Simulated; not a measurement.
# WCl+ (triplet): PBE, r2SCAN, PBE0, B3LYP, wB97M-V, B2PLYP, PBE-QIDH, RPA-PBE over vertical gaps between states, def2-TZVPP

Aim: run WCl+ (triplet) with these functionals over vertical gaps between states, and hold them against the top wave-function level at the same points.

The runs use an electronic-structure code, Gaussian basis; def2-TZVPP, all electrons in the functionals, frozen cores in the correlation of double hybrids and RPA.

To be run: PBE, r2SCAN, PBE0, B3LYP, wB97M-V, B2PLYP, PBE-QIDH, RPA-PBE, at charge 1, triplet; charge 1, singlet; charge 1, quintet (not every functional at every point).

3 further runs of the same task are left out: 1 for a known fault of the program, 2 set aside as unsound or not needed.

## (1) The system

The geometry is a PBE0/def2-TZVP stationary point (not a proven minimum). No spin-orbit coupling is included. Elements past krypton take def2 core potentials.

2 atoms, charge 1, spin multiplicity 3.

Atoms are counted from 1 here; the program's logs count them from 0.

Bond lengths: W1–Cl2 2.143 Å.

No dispersion term is added; wB97M-V holds VV10 nonlocal correlation. B3LYP takes the VWN-RPA correlation.

The geometry shown and the zero of energy belong to the point charge 1, triplet. The yardstick, UCCSD(T), and other wave-function levels (R restricted, U unrestricted, valence and pair active spaces) come from earlier runs.

## (2) PBE, charge 1, triplet

in.yaml

```yaml
crystal:
  periodic: [false, false, false]
  atoms:
    - {symbol: W, position_ang: [0.000000, 0.000000, 0.000000]}
    - {symbol: Cl, position_ang: [0.000000, 0.000000, 2.142800]}
basis:
  gaussian: {orbitals: def2-TZVPP}
total_charge: 1
magnetization: {spin_polarized: true, initial_magnetization: 2}
hamiltonian: {xc: {name: PBE}}
output: {orbitals: {seedname: orbitals}}
```

The run is started by

```bash
dft run in.yaml --threads 2 --pin off --events-out ev --progress --plain --max-ram 24576MiB --backend cuda --devices 0, --max-vram 18GiB
```

Output:

```text
Functional definition: PBE
  name "PBE"
  cite "Perdew, Burke & Ernzerhof, Phys. Rev. Lett. 77, 3865 (1996) doi:10.1103/PhysRevLett.77.3865"
  parent pbe
  parameter kappa = 0.804
  parameter beta = 0.06672455060314922
  exchange = pbe_x(kappa = kappa, mu = beta*pi^2/3)
  correlation = pbe_c(beta = beta)
629 factors; their error is unknown
mean field evaluation 1: about -14323.8825 eV, gradient 3.9e1 eV
mean field evaluation 2: about -14182.9092 eV, gradient 1.4e2 eV
mean field evaluation 4: about -14328.3912 eV, gradient 3.2e1 eV
mean field evaluation 8: about -14333.4814 eV, gradient 1.4e-1 eV
mean field evaluation 16: about -14333.4712 eV, gradient 7.5e-3 eV
mean field evaluation 32: about -14333.8932 eV, gradient 3.4e-6 eV
mean field evaluation 64: about -14333.8225 eV, gradient 1.5e0 eV
mean field evaluation 96: about -14333.1716 eV, gradient 1.4e-1 eV
mean field evaluation 128: about -14333.7476 eV, gradient 4.5e-1 eV
mean field evaluation 160: about -14333.3099 eV, gradient 5.4e-1 eV
mean field evaluation 192: about -14333.0630 eV, gradient 1.0e0 eV
mean field evaluation 224: about -14332.3234 eV, gradient 9.0e0 eV
mean field evaluation 256: about -14333.1478 eV, gradient 4.6e-1 eV
mean field -14333.97209899 eV, -526.7637587227 hartree, gradient 3.7e-6 eV, S^2 2.938129; 25 other end points of the search recorded, 0 dependent functions left out
reference -14333.97213291 eV, -526.7637599693 hartree; 16, 14 occupied and 82, 84 virtual orbitals, 629 factors
Total energy: -14333.97213291 eV, -526.7637599693 hartree
```

It took 26 s on 1 × H100 (card shared with other runs) with 2 threads of AMD EPYC 7R13, shared host; peak host memory 0.8 GiB.

From the report: ⟨S²⟩ of the determinant 2.938 (pure triplet: 2.00). The determinant is far from a pure spin state, so its energy mixes those of several spin states (harmless only where they are near-degenerate, as at dissociation).

## (3) PBE, charge 1, singlet

Changes to in.yaml since step 2:

```diff
@@ -8,3 +8,3 @@
 total_charge: 1
-magnetization: {spin_polarized: true, initial_magnetization: 2}
+magnetization: {spin_polarized: true, initial_magnetization: 0}
 hamiltonian: {xc: {name: PBE}}
```

The run is started by

```bash
dft run in.yaml --threads 1 --pin off --events-out ev --progress --plain --max-ram 4096MiB --backend cpu
```

Output, cut to the lines that bear on the results:

```text
Functional definition: PBE
  name "PBE"
  cite "Perdew, Burke & Ernzerhof, Phys. Rev. Lett. 77, 3865 (1996) doi:10.1103/PhysRevLett.77.3865"
  parent pbe
[...]
629 factors; their error is unknown
[...]
mean field -14333.61953266 eV, -526.7508021490 hartree, gradient 2.2e-6 eV, S^2 1.898779; 13 other end points of the search recorded, 0 dependent functions left out
reference -14333.61956650 eV, -526.7508033927 hartree; 15, 15 occupied and 83, 83 virtual orbitals, 629 factors
Total energy: -14333.61956650 eV, -526.7508033927 hartree
```

Wall time 41 s (1 thread of AMD EPYC 7R13, shared host).

From the report: ⟨S²⟩ of the determinant 1.899 (pure singlet: 0.00). The determinant is far from a pure spin state, so its energy mixes those of several spin states (harmless only where they are near-degenerate, as at dissociation).

From charge 1, triplet: +34.0 kJ/mol.

## (4) PBE, charge 1, quintet

Changes to in.yaml since step 3:

```diff
@@ -8,3 +8,3 @@
 total_charge: 1
-magnetization: {spin_polarized: true, initial_magnetization: 0}
+magnetization: {spin_polarized: true, initial_magnetization: 4}
 hamiltonian: {xc: {name: PBE}}
```

The run is started by

```bash
dft run in.yaml --threads 2 --pin off --events-out ev --progress --plain --max-ram 24576MiB --backend cuda --devices 0, --max-vram 18GiB
```

Output, cut to the lines that bear on the results:

```text
Functional definition: PBE
  name "PBE"
  cite "Perdew, Burke & Ernzerhof, Phys. Rev. Lett. 77, 3865 (1996) doi:10.1103/PhysRevLett.77.3865"
  parent pbe
[...]
629 factors; their error is unknown
[...]
mean field -14334.73161402 eV, -526.7916703851 hartree, gradient 1.0e-5 eV, S^2 6.027625; 9 other end points of the search recorded, 0 dependent functions left out
reference -14334.73165174 eV, -526.7916717715 hartree; 17, 13 occupied and 81, 85 virtual orbitals, 629 factors
Total energy: -14334.73165174 eV, -526.7916717715 hartree
```

It took 7.5 s on 1 × H100 (card shared with other runs) with 2 threads of AMD EPYC 7R13, shared host; peak host memory 0.78 GiB.

From the report: ⟨S²⟩ of the determinant 6.028 (pure quintet: 6.00).

From charge 1, triplet: -73.3 kJ/mol.

## (5) r2SCAN, charge 1, triplet

in.yaml

```yaml
crystal:
  periodic: [false, false, false]
  atoms:
    - {symbol: W, position_ang: [0.000000, 0.000000, 0.000000]}
    - {symbol: Cl, position_ang: [0.000000, 0.000000, 2.142800]}
basis:
  gaussian: {orbitals: def2-TZVPP}
total_charge: 1
magnetization: {spin_polarized: true, initial_magnetization: 2}
hamiltonian: {xc: {name: r2SCAN}}
```

Launched as before.

Output, cut to the lines that bear on the results:

```text
Functional definition: r2SCAN
  name "r2SCAN"
  cite "Furness, Kaplan, Ning, Perdew & Sun, J. Phys. Chem. Lett. 11, 8208 (2020) doi:10.1021/acs.jpclett.0c02405"
  cite "Furness, Kaplan, Ning, Perdew & Sun, J. Phys. Chem. Lett. 11, 9248 (2020) doi:10.1021/acs.jpclett.0c03077"
  parent r2scan
[...]
629 factors; their error is unknown
[...]
mean field -14338.39010245 eV, -526.9261173551 hartree, gradient 6.3e-6 eV, S^2 2.965387; 11 other end points of the search recorded, 0 dependent functions left out
reference -14338.39011572 eV, -526.9261178427 hartree; 16, 14 occupied and 82, 84 virtual orbitals, 629 factors
Total energy: -14338.39011572 eV, -526.9261178427 hartree
```

Run time: 20 s. Hardware: 1 × H100 (card shared with other runs) with 2 threads of AMD EPYC 7R13, shared host; peak host memory 0.82 GiB.

From the report: ⟨S²⟩ of the determinant 2.965 (pure triplet: 2.00). The determinant is far from a pure spin state, so its energy mixes those of several spin states (harmless only where they are near-degenerate, as at dissociation).

## (6) r2SCAN, charge 1, singlet

Changes to in.yaml since step 5:

```diff
@@ -8,3 +8,3 @@
 total_charge: 1
-magnetization: {spin_polarized: true, initial_magnetization: 2}
+magnetization: {spin_polarized: true, initial_magnetization: 0}
 hamiltonian: {xc: {name: r2SCAN}}
```

The run is started by

```bash
dft run in.yaml --threads 1 --pin off --events-out ev --progress --plain --max-ram 4096MiB --backend cpu
```

Output, cut to the lines that bear on the results:

```text
Functional definition: r2SCAN
  name "r2SCAN"
  cite "Furness, Kaplan, Ning, Perdew & Sun, J. Phys. Chem. Lett. 11, 8208 (2020) doi:10.1021/acs.jpclett.0c02405"
  cite "Furness, Kaplan, Ning, Perdew & Sun, J. Phys. Chem. Lett. 11, 9248 (2020) doi:10.1021/acs.jpclett.0c03077"
  parent r2scan
[...]
629 factors; their error is unknown
[...]
mean field -14338.02472468 eV, -526.9126899699 hartree, gradient 2.7e-6 eV, S^2 1.939011; 36 other end points of the search recorded, 0 dependent functions left out
reference -14338.02473802 eV, -526.9126904600 hartree; 15, 15 occupied and 83, 83 virtual orbitals, 629 factors
Total energy: -14338.02473802 eV, -526.9126904600 hartree
```

Wall time 2.4 min (1 thread of AMD EPYC 7R13, shared host); peak memory 0.29 GiB.

From the report: ⟨S²⟩ of the determinant 1.939 (pure singlet: 0.00). The determinant is far from a pure spin state, so its energy mixes those of several spin states (harmless only where they are near-degenerate, as at dissociation).

From charge 1, triplet: +35.3 kJ/mol.

## (7) r2SCAN, charge 1, quintet

Changes to in.yaml since step 6:

```diff
@@ -8,3 +8,4 @@
 total_charge: 1
-magnetization: {spin_polarized: true, initial_magnetization: 0}
+magnetization: {spin_polarized: true, initial_magnetization: 4}
 hamiltonian: {xc: {name: r2SCAN}}
+output: {forces: true}
```

The run is started by

```bash
dft run in.yaml --threads 2 --pin off --events-out ev --progress --plain --max-ram 24576MiB --backend cuda --devices 0, --max-vram 18GiB
```

Output, cut to the lines that bear on the results:

```text
Functional definition: r2SCAN
  name "r2SCAN"
  cite "Furness, Kaplan, Ning, Perdew & Sun, J. Phys. Chem. Lett. 11, 8208 (2020) doi:10.1021/acs.jpclett.0c02405"
  cite "Furness, Kaplan, Ning, Perdew & Sun, J. Phys. Chem. Lett. 11, 9248 (2020) doi:10.1021/acs.jpclett.0c03077"
  parent r2scan
[...]
629 factors; their error is unknown
[...]
mean field -14339.21360534 eV, -526.9563805282 hartree, gradient 2.9e-5 eV, S^2 6.035778; 12 other end points of the search recorded, 0 dependent functions left out
[...]
reference -14339.21361845 eV, -526.9563810101 hartree; 17, 13 occupied and 81, 85 virtual orbitals, 629 factors
Total energy: -14339.21361845 eV, -526.9563810101 hartree
Atom 0 at     0.000000     0.000000     0.000000 Å, force     0.000000    -0.000000    -0.519808 eV/Å
Atom 1 at     0.000000     0.000000     2.142800 Å, force    -0.000000     0.000000     0.519808 eV/Å
Dipole moment:     0.000000    -0.000000    -0.480766 e Å
```

It took 19 s on 1 × H100 (card shared with other runs) with 2 threads of AMD EPYC 7R13, shared host; peak host memory 0.82 GiB.

From the report: ⟨S²⟩ of the determinant 6.036 (pure quintet: 6.00).

From charge 1, triplet: -79.5 kJ/mol.

## (8) PBE0, charge 1, triplet

Changes to in.yaml since step 7:

```diff
@@ -8,4 +8,4 @@
 total_charge: 1
-magnetization: {spin_polarized: true, initial_magnetization: 4}
-hamiltonian: {xc: {name: r2SCAN}}
-output: {forces: true}
+magnetization: {spin_polarized: true, initial_magnetization: 2}
+hamiltonian: {xc: {name: PBE0}}
+output: {orbitals: {seedname: orbitals}}
```

The command is unchanged.

Output, cut to the lines that bear on the results:

```text
Functional definition: PBE0
  name "PBE0"
  cite "Adamo & Barone, J. Chem. Phys. 110, 6158 (1999) doi:10.1063/1.478522"
  cite "Perdew, Burke & Ernzerhof, Phys. Rev. Lett. 77, 3865 (1996) doi:10.1103/PhysRevLett.77.3865"
  parent pbe
[...]
725 factors; their error is unknown
[...]
mean field -14333.71552912 eV, -526.7543299539 hartree, gradient 5.4e-6 eV, S^2 2.961599; 12 other end points of the search recorded, 0 dependent functions left out
reference -14333.71555448 eV, -526.7543308859 hartree; 16, 14 occupied and 82, 84 virtual orbitals, 725 factors
Total energy: -14333.71555448 eV, -526.7543308859 hartree
```

Wall time 15 s (1 × H100 (card shared with other runs) with 2 threads of AMD EPYC 7R13, shared host); peak host memory 0.81 GiB.

From the report: ⟨S²⟩ of the determinant 2.962 (pure triplet: 2.00). The determinant is far from a pure spin state, so its energy mixes those of several spin states (harmless only where they are near-degenerate, as at dissociation).

## (9) PBE0, charge 1, singlet

Changes to in.yaml since step 8:

```diff
@@ -8,3 +8,3 @@
 total_charge: 1
-magnetization: {spin_polarized: true, initial_magnetization: 2}
+magnetization: {spin_polarized: true, initial_magnetization: 0}
 hamiltonian: {xc: {name: PBE0}}
```

The run is started by

```bash
dft run in.yaml --threads 1 --pin off --events-out ev --progress --plain --max-ram 4096MiB --backend cpu
```

Output, cut to the lines that bear on the results:

```text
Functional definition: PBE0
  name "PBE0"
  cite "Adamo & Barone, J. Chem. Phys. 110, 6158 (1999) doi:10.1063/1.478522"
  cite "Perdew, Burke & Ernzerhof, Phys. Rev. Lett. 77, 3865 (1996) doi:10.1103/PhysRevLett.77.3865"
  parent pbe
[...]
725 factors; their error is unknown
[...]
mean field -14333.33674949 eV, -526.7404100593 hartree, gradient 9.0e-6 eV, S^2 1.931303; 14 other end points of the search recorded, 0 dependent functions left out
reference -14333.33677483 eV, -526.7404109904 hartree; 15, 15 occupied and 83, 83 virtual orbitals, 725 factors
Total energy: -14333.33677483 eV, -526.7404109904 hartree
```

Wall time 32 s (1 thread of AMD EPYC 7R13, shared host); peak memory 0.29 GiB.

From the report: ⟨S²⟩ of the determinant 1.931 (pure singlet: 0.00). The determinant is far from a pure spin state, so its energy mixes those of several spin states (harmless only where they are near-degenerate, as at dissociation).

From charge 1, triplet: +36.5 kJ/mol.

## (10) PBE0, charge 1, quintet

Changes to in.yaml since step 9:

```diff
@@ -8,4 +8,4 @@
 total_charge: 1
-magnetization: {spin_polarized: true, initial_magnetization: 0}
+magnetization: {spin_polarized: true, initial_magnetization: 4}
 hamiltonian: {xc: {name: PBE0}}
-output: {orbitals: {seedname: orbitals}}
+output: {forces: true, orbitals: {seedname: orbitals}}
```

The run is started by

```bash
dft run in.yaml --threads 2 --pin off --events-out ev --progress --plain --max-ram 24576MiB --backend cuda --devices 0, --max-vram 18GiB
```

Output, cut to the lines that bear on the results:

```text
Functional definition: PBE0
  name "PBE0"
  cite "Adamo & Barone, J. Chem. Phys. 110, 6158 (1999) doi:10.1063/1.478522"
  cite "Perdew, Burke & Ernzerhof, Phys. Rev. Lett. 77, 3865 (1996) doi:10.1103/PhysRevLett.77.3865"
  parent pbe
[...]
725 factors; their error is unknown
[...]
mean field -14334.57300678 eV, -526.7858416766 hartree, gradient 1.5e-5 eV, S^2 6.029199; 7 other end points of the search recorded, 0 dependent functions left out
[...]
reference -14334.57303487 eV, -526.7858427088 hartree; 17, 13 occupied and 81, 85 virtual orbitals, 725 factors
Total energy: -14334.57303487 eV, -526.7858427088 hartree
Atom 0 at     0.000000     0.000000     0.000000 Å, force    -0.000000     0.000000    -0.306853 eV/Å
Atom 1 at     0.000000     0.000000     2.142800 Å, force     0.000000    -0.000000     0.306853 eV/Å
Dipole moment:     0.000000    -0.000000    -0.529934 e Å
```

It took 12 s on 1 × H100 (card shared with other runs) with 2 threads of AMD EPYC 7R13, shared host; peak host memory 0.81 GiB.

From the report: ⟨S²⟩ of the determinant 6.029 (pure quintet: 6.00).

From charge 1, triplet: -82.7 kJ/mol.

## (11) B3LYP, charge 1, triplet

in.yaml

```yaml
crystal:
  periodic: [false, false, false]
  atoms:
    - {symbol: W, position_ang: [0.000000, 0.000000, 0.000000]}
    - {symbol: Cl, position_ang: [0.000000, 0.000000, 2.142800]}
basis:
  gaussian: {orbitals: def2-TZVPP}
total_charge: 1
magnetization: {spin_polarized: true, initial_magnetization: 2}
hamiltonian: {xc: {name: B3LYP}}
```

Launched as before.

Output, cut to the lines that bear on the results:

```text
Functional definition: B3LYP
  name "B3LYP"
  cite "Stephens, Devlin, Chabalowski & Frisch, J. Phys. Chem. 98, 11623 (1994) doi:10.1021/j100096a001"
  cite "Becke, Phys. Rev. A 38, 3098 (1988) doi:10.1103/PhysRevA.38.3098"
  cite "Lee, Yang & Parr, Phys. Rev. B 37, 785 (1988) doi:10.1103/PhysRevB.37.785"
  cite "Vosko, Wilk & Nusair, Can. J. Phys. 58, 1200 (1980) doi:10.1139/p80-159"
[...]
693 factors; their error is unknown
[...]
mean field -14339.06233818 eV, -526.9508215627 hartree, gradient 8.4e-6 eV, S^2 2.928963; 12 other end points of the search recorded, 0 dependent functions left out
reference -14339.06252953 eV, -526.9508285947 hartree; 16, 14 occupied and 82, 84 virtual orbitals, 693 factors
Total energy: -14339.06252953 eV, -526.9508285947 hartree
```

Run time: 31 s. Hardware: 1 × H100 (card shared with other runs) with 2 threads of AMD EPYC 7R13, shared host; peak host memory 0.81 GiB.

From the report: ⟨S²⟩ of the determinant 2.929 (pure triplet: 2.00). The determinant is far from a pure spin state, so its energy mixes those of several spin states (harmless only where they are near-degenerate, as at dissociation).

## (12) B3LYP, charge 1, singlet

Changes to in.yaml since step 11:

```diff
@@ -8,3 +8,3 @@
 total_charge: 1
-magnetization: {spin_polarized: true, initial_magnetization: 2}
+magnetization: {spin_polarized: true, initial_magnetization: 0}
 hamiltonian: {xc: {name: B3LYP}}
```

The run is started by

```bash
dft run in.yaml --threads 1 --pin off --events-out ev --progress --plain --max-ram 4096MiB --backend cpu
```

Output, cut to the lines that bear on the results:

```text
Functional definition: B3LYP
  name "B3LYP"
  cite "Stephens, Devlin, Chabalowski & Frisch, J. Phys. Chem. 98, 11623 (1994) doi:10.1021/j100096a001"
  cite "Becke, Phys. Rev. A 38, 3098 (1988) doi:10.1103/PhysRevA.38.3098"
  cite "Lee, Yang & Parr, Phys. Rev. B 37, 785 (1988) doi:10.1103/PhysRevB.37.785"
  cite "Vosko, Wilk & Nusair, Can. J. Phys. 58, 1200 (1980) doi:10.1139/p80-159"
[...]
693 factors; their error is unknown
[...]
mean field -14338.75684758 eV, -526.9395949903 hartree, gradient 6.9e-6 eV, S^2 1.883961; 25 other end points of the search recorded, 0 dependent functions left out
reference -14338.75703875 eV, -526.9396020153 hartree; 15, 15 occupied and 83, 83 virtual orbitals, 693 factors
Total energy: -14338.75703875 eV, -526.9396020153 hartree
```

Run time: 65 s. Hardware: 1 thread of AMD EPYC 7R13, shared host; peak memory 0.29 GiB.

From the report: ⟨S²⟩ of the determinant 1.884 (pure singlet: 0.00). The determinant is far from a pure spin state, so its energy mixes those of several spin states (harmless only where they are near-degenerate, as at dissociation).

From charge 1, triplet: +29.5 kJ/mol.

## (13) B3LYP, charge 1, quintet

Changes to in.yaml since step 12:

```diff
@@ -8,3 +8,3 @@
 total_charge: 1
-magnetization: {spin_polarized: true, initial_magnetization: 0}
+magnetization: {spin_polarized: true, initial_magnetization: 4}
 hamiltonian: {xc: {name: B3LYP}}
```

The run is started by

```bash
dft run in.yaml --threads 2 --pin off --events-out ev --progress --plain --max-ram 24576MiB --backend cuda --devices 0, --max-vram 18GiB
```

Output, cut to the lines that bear on the results:

```text
Functional definition: B3LYP
  name "B3LYP"
  cite "Stephens, Devlin, Chabalowski & Frisch, J. Phys. Chem. 98, 11623 (1994) doi:10.1021/j100096a001"
  cite "Becke, Phys. Rev. A 38, 3098 (1988) doi:10.1103/PhysRevA.38.3098"
  cite "Lee, Yang & Parr, Phys. Rev. B 37, 785 (1988) doi:10.1103/PhysRevB.37.785"
  cite "Vosko, Wilk & Nusair, Can. J. Phys. 58, 1200 (1980) doi:10.1139/p80-159"
[...]
693 factors; their error is unknown
[...]
mean field -14339.71755467 eV, -526.9749003245 hartree, gradient 1.3e-5 eV, S^2 6.017468; 7 other end points of the search recorded, 0 dependent functions left out
reference -14339.71774782 eV, -526.9749074224 hartree; 17, 13 occupied and 81, 85 virtual orbitals, 693 factors
Total energy: -14339.71774782 eV, -526.9749074224 hartree
```

It took 3.5 s on 1 × H100 (card shared with other runs) with 2 threads of AMD EPYC 7R13, shared host; peak host memory 0.8 GiB.

From the report: ⟨S²⟩ of the determinant 6.017 (pure quintet: 6.00).

From charge 1, triplet: -63.2 kJ/mol.

## (14) wB97M-V, charge 1, triplet

Changes to in.yaml since step 13:

```diff
@@ -8,3 +8,4 @@
 total_charge: 1
-magnetization: {spin_polarized: true, initial_magnetization: 4}
-hamiltonian: {xc: {name: B3LYP}}
+magnetization: {spin_polarized: true, initial_magnetization: 2}
+hamiltonian: {xc: {name: wB97M-V}}
+output: {orbitals: {seedname: orbitals}}
```

Launched as before.

Output, cut to the lines that bear on the results:

```text
Functional definition: wB97M-V
  name "wB97M-V"
  cite "Mardirossian & Head-Gordon, J. Chem. Phys. 144, 214110 (2016) doi:10.1063/1.4952647"
  cite "Becke, J. Chem. Phys. 107, 8554 (1997) doi:10.1063/1.475007"
  cite "Vydrov & Van Voorhis, J. Chem. Phys. 133, 244103 (2010) doi:10.1063/1.3521275"
  # Of w^i u^j: cxij and so on, Table III.
[...]
  gx(w, u) = 1 - cx + cx01*u + cx10*w
  gss(w, u) = css00 + css04*u^4 + css10*w + css20*w^2 + css43*w^4*u^3
  gos(w, u) = cos00 + cos10*w + (cos20 + cos21*u)*w^2 + (cos60 + cos61*u)*w^6
[...]
      + integral(e_c_pw_mod_opposite_spin*gos(b97_w_opposite, b97_u_opposite)) + vv10(b, c)
650 factors; their error is unknown
114 factors; integrals over basis functions are off by at most 4.0e-5 eV
[...]
mean field -14334.91822277 eV, -526.7985281304 hartree, gradient 4.6e-6 eV, S^2 2.912968; 19 other end points of the search recorded, 0 dependent functions left out
reference -14334.91826163 eV, -526.7985295584 hartree; 16, 14 occupied and 82, 84 virtual orbitals, 650 factors
Total energy: -14334.91826163 eV, -526.7985295584 hartree
```

It took 40 s on 1 × H100 (card shared with other runs) with 2 threads of AMD EPYC 7R13, shared host; peak host memory 0.92 GiB.

From the report: ⟨S²⟩ of the determinant 2.913 (pure triplet: 2.00). The determinant is far from a pure spin state, so its energy mixes those of several spin states (harmless only where they are near-degenerate, as at dissociation).

[end of part 1 of 2]
